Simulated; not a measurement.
# CH₃BBrClSi: single points with varied inputs

How do the results and run time of CH₃BBrClSi respond when the settings are drawn wide?

Method: the settings change from run to run; program: unnamed code, Gaussian basis.

**1. The molecule**

An earlier PBE0-D4 in a triple-zeta def2 set relaxation fixed the geometry.

SMILES `ClB1[SiH2]C1Br`, 8 atoms, charge 0, spin multiplicity 1.

Atoms are counted from 1 here; the program's logs count them from 0.

Bond lengths: Cl1–B2 1.718 Å, B2–Si3 1.939 Å, B2–C4 1.500 Å, Si3–C4 1.973 Å, Si3–H6 1.479 Å, Si3–H7 1.483 Å, C4–Br5 1.913 Å, C4–H8 1.093 Å. Angles: Cl1–B2–Si3 142.0°, Cl1–B2–C4 135.1°, Si3–B2–C4 68.7°, B2–Si3–C4 45.1°, B2–Si3–H6 128.0°, B2–Si3–H7 119.3°, C4–Si3–H6 107.6°, C4–Si3–H7 123.2°, H6–Si3–H7 112.4°, B2–C4–Si3 66.3°, B2–C4–Br5 126.3°, B2–C4–H8 116.1°, Si3–C4–Br5 137.4°, Si3–C4–H8 93.1°, Br5–C4–H8 109.9°.

**2. PBE/def2-mTZVP**

Set apart from the defaults: a point charge of 0.50 e beside it, the search for lower states set to light.

in.yaml reads:

```yaml
crystal:
  periodic: [false, false, false]
  atoms:
    - {symbol: Cl, position_ang: [-2.608856, -0.771432, 0.386484]}
    - {symbol: B, position_ang: [-1.074937, 0.001574, 0.336718]}
    - {symbol: Si, position_ang: [0.770243, -0.228721, 0.887188]}
    - {symbol: C, position_ang: [-0.125616, 0.410990, -0.750228]}
    - {symbol: Br, position_ang: [-0.223163, -0.097910, -2.591303]}
    - {symbol: H, position_ang: [1.732693, 0.813107, 1.308109]}
    - {symbol: H, position_ang: [1.320222, -1.598573, 1.030342]}
    - {symbol: H, position_ang: [0.301615, 1.413765, -0.663110]}
basis:
  gaussian: {orbitals: def2-mTZVP, point_charges: [{charge: 0.50, position_ang: [6.315, 0.469, 0.012]}]}
hamiltonian: {xc: {name: PBE}}
scf: {lower_state_search: light}
output: {forces: true}
```

The run is started by

```sh
dft run in.yaml --threads 4 --pin off --events-out ev --progress --plain --max-ram 10444MiB
```

Log:

```text
Functional definition: PBE
  name "PBE"
  cite "Perdew, Burke & Ernzerhof, Phys. Rev. Lett. 77, 3865 (1996) doi:10.1103/PhysRevLett.77.3865"
  parent pbe
  parameter kappa = 0.804
  parameter beta = 0.06672455060314922
  exchange = pbe_x(kappa = kappa, mu = beta*pi^2/3)
  correlation = pbe_c(beta = beta)
1299 factors; their error is unknown
mean field evaluation 1: about -92174.1793 eV, gradient 7.1e1 eV
mean field evaluation 2: about -92126.7011 eV, gradient 1.3e2 eV
mean field evaluation 4: about -92185.8647 eV, gradient 1.4e1 eV
mean field evaluation 8: about -92186.5666 eV, gradient 7.5e-2 eV
mean field evaluation 16: about -92186.5222 eV, gradient 1.9e-4 eV
mean field -92186.52221889 eV, -3387.7922052751 hartree, gradient 3.8e-5 eV, S^2 0.000000; 0 other end points of the search recorded, 0 dependent functions left out
the calculation of the forces begins
reference -92186.52226137 eV, -3387.7922068363 hartree; 40, 40 occupied and 87, 87 virtual orbitals, 1299 factors
Total energy: -92186.52226137 eV, -3387.7922068363 hartree
Atom 0 at    -2.608856    -0.771432     0.386484 Å, force    -0.307033    -0.175447     0.061792 eV/Å
Atom 1 at    -1.074937     0.001574     0.336718 Å, force    -0.070996     0.172679    -0.008724 eV/Å
Atom 2 at     0.770243    -0.228721     0.887188 Å, force    -0.029268    -0.186827     0.269288 eV/Å
Atom 3 at    -0.125616     0.410990    -0.750228 Å, force     0.000992     0.092059     0.198787 eV/Å
Atom 4 at    -0.223163    -0.097910    -2.591303 Å, force     0.017531    -0.132263    -0.528167 eV/Å
Atom 5 at     1.732693     0.813107     1.308109 Å, force     0.223407     0.162439     0.054892 eV/Å
Atom 6 at     1.320222    -1.598573     1.030342 Å, force     0.141447    -0.202291     0.028811 eV/Å
Atom 7 at     0.301615     1.413765    -0.663110 Å, force     0.018031     0.272303    -0.068842 eV/Å
Dipole moment:     0.097991     0.101232     0.285644 e Å
```

Run time: 2.9 s. Hardware: 4 threads, shared host.

Largest force 0.545 eV/Å, dipole 1.53 D.

**3. B3LYP5/def2-TZVPD**

This run has charge +1, multiplicity 2, a grid of angular degree 11.

in.yaml, as its differences from that of step 2:

```diff
@@ -12,5 +12,6 @@
 basis:
-  gaussian: {orbitals: def2-mTZVP, point_charges: [{charge: 0.50, position_ang: [6.315, 0.469, 0.012]}]}
-hamiltonian: {xc: {name: PBE}}
-scf: {lower_state_search: light}
+  gaussian: {orbitals: def2-TZVPD, final_grid: {core_spheres: 5, valence_spheres: 4, degree: 11}}
+total_charge: 1
+magnetization: {spin_polarized: true, initial_magnetization: 1}
+hamiltonian: {xc: {name: B3LYP5}}
 output: {forces: true}
```

Launched as before.

Log:

```text
Functional definition: B3LYP5
  name "B3LYP5"
  cite "Stephens, Devlin, Chabalowski & Frisch, J. Phys. Chem. 98, 11623 (1994) doi:10.1021/j100096a001"
  cite "Becke, Phys. Rev. A 38, 3098 (1988) doi:10.1103/PhysRevA.38.3098"
  cite "Lee, Yang & Parr, Phys. Rev. B 37, 785 (1988) doi:10.1103/PhysRevB.37.785"
  cite "Vosko, Wilk & Nusair, Can. J. Phys. 58, 1200 (1980) doi:10.1139/p80-159"
  parameter a0 = 0.2
  parameter ax = 0.72
  parameter ac = 0.81
  exchange = (1 - a0 - ax)*slater_x + ax*b88_x + a0*exact_x
  correlation = (1 - ac)*vwn5_c + ac*lyp_c
1533 factors; their error is unknown
mean field evaluation 1: about -92177.5976 eV, gradient 5.7e1 eV
mean field evaluation 2: about -92133.9795 eV, gradient 9.6e1 eV
mean field evaluation 4: about -92192.5227 eV, gradient 1.2e1 eV
mean field evaluation 8: about -92193.5704 eV, gradient 4.4e-1 eV
mean field evaluation 16: about -92193.8684 eV, gradient 2.8e-2 eV
mean field evaluation 32: about -92193.8684 eV, gradient 1.5e-5 eV
mean field -92193.86843700 eV, -3388.0621738113 hartree, gradient 1.5e-5 eV, S^2 0.755745; 5 other end points of the search recorded, 0 dependent functions left out
the calculation of the forces begins
reference -92193.86869747 eV, -3388.0621833835 hartree; 40, 39 occupied and 207, 208 virtual orbitals, 1533 factors
Total energy: -92193.86869747 eV, -3388.0621833835 hartree
Atom 0 at    -2.608856    -0.771432     0.386484 Å, force     0.771962     0.401307     0.454651 eV/Å
Atom 1 at    -1.074937     0.001574     0.336718 Å, force    -2.109242    -0.326095    -1.611472 eV/Å
Atom 2 at     0.770243    -0.228721     0.887188 Å, force     2.589459    -0.878731     0.757781 eV/Å
Atom 3 at    -0.125616     0.410990    -0.750228 Å, force    -1.163527     1.076358    -0.453640 eV/Å
Atom 4 at    -0.223163    -0.097910    -2.591303 Å, force     0.261020    -0.244082     0.698165 eV/Å
Atom 5 at     1.732693     0.813107     1.308109 Å, force    -0.327798     0.024203     0.145251 eV/Å
Atom 6 at     1.320222    -1.598573     1.030342 Å, force    -0.221507     0.101093     0.007026 eV/Å
Atom 7 at     0.301615     1.413765    -0.663110 Å, force     0.199633    -0.154052     0.002237 eV/Å
Dipole moment:     0.485497     0.196161     0.904165 e Å
```

It took 46 s on 4 threads, shared host; peak memory 1.2 GiB.

Largest force 2.838 eV/Å, ⟨S²⟩ 0.756.

**4. BLYP/aug-cc-pVTZ**

This run has multiplicity 3, D4 dispersion.

in.yaml, as its differences from that of step 3:

```diff
@@ -12,6 +12,5 @@
 basis:
-  gaussian: {orbitals: def2-TZVPD, final_grid: {core_spheres: 5, valence_spheres: 4, degree: 11}}
-total_charge: 1
-magnetization: {spin_polarized: true, initial_magnetization: 1}
-hamiltonian: {xc: {name: B3LYP5}}
+  gaussian: {orbitals: aug-cc-pVTZ}
+magnetization: {spin_polarized: true, initial_magnetization: 2}
+hamiltonian: {xc: {name: BLYP}, dispersion: d4}
 output: {forces: true}
```

Launched as before.

Log:

```text
Functional definition: BLYP
  name "BLYP"
  cite "Becke, Phys. Rev. A 38, 3098 (1988) doi:10.1103/PhysRevA.38.3098"
  cite "Lee, Yang & Parr, Phys. Rev. B 37, 785 (1988) doi:10.1103/PhysRevB.37.785"
  parameter beta = 0.0042
  parameter a = 0.04918
  parameter b = 0.132
  parameter c = 0.2533
  parameter d = 0.349
  exchange = b88_x(beta = beta)
  correlation = lyp_c(a = a, b = b, c = c, d = d)
1741 factors; their error is unknown
mean field evaluation 1: about -92180.9240 eV, gradient 7.0e1 eV
mean field evaluation 2: about -91967.2098 eV, gradient 1.6e2 eV
mean field evaluation 4: about -92204.0325 eV, gradient 2.3e1 eV
mean field evaluation 8: about -92207.7341 eV, gradient 5.5e-1 eV
mean field evaluation 16: about -92207.6985 eV, gradient 4.7e-3 eV
mean field evaluation 32: about -92206.3935 eV, gradient 9.8e0 eV
mean field -92207.69845683 eV, -3388.5704176658 hartree, gradient 6.2e-6 eV, S^2 2.004657; 6 other end points of the search recorded, 0 dependent functions left out
the calculation of the forces begins
reference -92207.69891002 eV, -3388.5704343202 hartree; 41, 39 occupied and 279, 281 virtual orbitals, 1741 factors
Total energy: -92208.24021520 eV, -3388.5903269186 hartree
Atom 0 at    -2.608856    -0.771432     0.386484 Å, force    -0.581406    -0.382342     0.486636 eV/Å
Atom 1 at    -1.074937     0.001574     0.336718 Å, force    -1.402148     0.979739    -1.127768 eV/Å
Atom 2 at     0.770243    -0.228721     0.887188 Å, force     1.869430    -1.170184     0.070198 eV/Å
Atom 3 at    -0.125616     0.410990    -0.750228 Å, force    -0.148244     1.215908     1.735592 eV/Å
Atom 4 at    -0.223163    -0.097910    -2.591303 Å, force     0.225147    -0.779926    -0.978643 eV/Å
Atom 5 at     1.732693     0.813107     1.308109 Å, force    -0.157857     0.148725     0.606496 eV/Å
Atom 6 at     1.320222    -1.598573     1.030342 Å, force     0.283052    -0.086246    -0.172808 eV/Å
Atom 7 at     0.301615     1.413765    -0.663110 Å, force    -0.087972     0.074326    -0.619703 eV/Å
Dipole moment:     0.298511     0.133842     0.238280 e Å
```

It took 70 s on 4 threads, shared host; peak memory 1.2 GiB.

Largest force 2.207 eV/Å, dipole 1.94 D, ⟨S²⟩ 2.005.

**5. B2GP-PLYP/STO-3G**

This run has the search for lower states set to light.

in.yaml, as its differences from that of step 4:

```diff
@@ -12,5 +12,4 @@
 basis:
-  gaussian: {orbitals: aug-cc-pVTZ}
-magnetization: {spin_polarized: true, initial_magnetization: 2}
-hamiltonian: {xc: {name: BLYP}, dispersion: d4}
-output: {forces: true}
+  gaussian: {orbitals: STO-3G}
+hamiltonian: {xc: {name: B2GP-PLYP}}
+scf: {lower_state_search: light}
```

The command is unchanged.

Log:

```text
Functional definition: B2GP-PLYP
  name "B2GP-PLYP"
  cite "Karton, Tarnopolsky, Lamère, Schatz & Martin, J. Phys. Chem. A 112, 12868 (2008) doi:10.1021/jp801805p"
  cite "Becke, Phys. Rev. A 38, 3098 (1988) doi:10.1103/PhysRevA.38.3098"
  cite "Lee, Yang & Parr, Phys. Rev. B 37, 785 (1988) doi:10.1103/PhysRevB.37.785"
  parameter a = 0.65
  parameter c = 0.36
  exchange = (1 - a)*b88_x + a*exact_x
  correlation = (1 - c)*lyp_c + c*(mp2_os + mp2_ss)
548 factors; integrals over basis functions are off by at most 7.3e-5 eV
mean field evaluation 1: about -91163.2452 eV, gradient 1.9e1 eV
mean field evaluation 2: about -91163.2870 eV, gradient 1.9e1 eV
mean field evaluation 4: about -91165.2159 eV, gradient 1.9e0 eV
mean field evaluation 8: about -91165.2359 eV, gradient 7.5e-2 eV
mean field evaluation 16: about -91165.2359 eV, gradient 3.3e-6 eV
mean field -91165.23590077 eV, -3350.2606253369 hartree, gradient 3.3e-6 eV, S^2 0.000000; 0 other end points of the search recorded, 0 dependent functions left out
21 core orbitals not correlated: weight in the atoms' cores, before any rotation towards them, 0.999 or more for the frozen orbitals, at most 0.000 for the correlated occupied ones
reference -91165.23599027 eV, -3350.2606286259 hartree; 19, 19 occupied and 9, 9 virtual orbitals, 548 factors
second order -5.26525968 eV of doubles, -0.00000000 eV of singles
Total energy: -91167.13148375 eV, -3350.3302867266 hartree
```

It took 2.4 s on 4 threads, shared host.

(Part 1 of 2 ends here.)
